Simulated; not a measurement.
Crystal: YbInCu4.

```xyz
6
Lattice="0.0000 3.5787 3.5787 3.5787 0.0000 3.5787 3.5787 3.5787 0.0000" Properties=species:S:1:pos:R:3 pbc="T T T"
Yb    5.3681    5.3681    5.3681
In    0.0000    0.0000    0.0000
Cu    2.6812    4.4763    4.4763
Cu    2.6812    2.6812    2.6812
Cu    4.4763    4.4763    2.6812
Cu    4.4763    2.6812    4.4763
```

| Item | Value |
| --- | --- |
| Program | unnamed code |
| Task | single point |
| Functional | PBEsol |
| Potentials or basis | built-in PAW |
| Cutoff | 420 eV (not typed: the program's choice for these potentials) |
| k mesh | 7 × 7 × 7 |
| Occupations | fermi-dirac, width 0.05 eV |
| Spin | collinear spin, ferromagnetic start |
| Starting moments | [1.0, 0.0, 0.6, 0.6, 0.6, 0.6] μB |

On this cell: pressure -2.2 GPa; largest force 0.014 eV/Å; net moment 0.00 μB per cell; band gap on the k mesh none (metal or under the smearing width).

The same run follows on a disturbed copy (atoms moved at random, drawn with an rms of 0.05 Å):

```
CELL_PARAMETERS angstrom
0.00000 3.57875 3.57875
3.57875 0.00000 3.57875
3.57875 3.57875 0.00000
ATOMIC_POSITIONS crystal
Yb 0.75450 0.75223 0.74728
In 0.00390 0.00461 0.99157
Cu 0.87623 0.37692 0.37793
Cu 0.38230 0.37769 0.37473
Cu 0.36482 0.38749 0.87891
Cu 0.38633 0.86545 0.36496
```

**Question.** What changes?

**Answer.** The energy (extrapolated to zero smearing) moves by +6.3 meV/atom; pressure -2.0 GPa; largest force 0.615 eV/Å; net moment 0.00 μB per cell; band gap on the k mesh none (metal or under the smearing width).

Forces on the atoms (eV/Å):
```
Yb  -0.021 -0.133  0.013
In   0.075  0.063 -0.025
Cu  -0.163  0.196  0.066
Cu  -0.247 -0.150 -0.308
Cu  -0.153  0.218 -0.033
Cu   0.508 -0.194  0.287
```

Stress tensor (GPa, compression positive):
```
-1.92 -0.06  0.11
-0.06 -2.00  0.11
 0.11  0.11 -2.00
```

Caveats: spin-orbit coupling is left out, which moves the levels of the heavy elements; without U or exact exchange the f levels are misplaced, which can close gaps and shift moments and volumes; the PAW data sets come from PBE, with cores solved anew for the run's functional, which leaves a small shift of forces and pressure; the starting moments weren't kept.

Run times: of two timed runs behind this (PBEsol single point; inputs of 6 atoms), the shorter took 35 s of wall time and the longer 7.6 min, on one thread of Intel Xeon at 2.3 GHz. Launch command: `dft run input.yaml --threads 1 --pin off --max-ram 3584MiB --backend cpu --events-out ev --progress --plain --runs-dir out`. The hosts were shared with other jobs. The program was a development build.
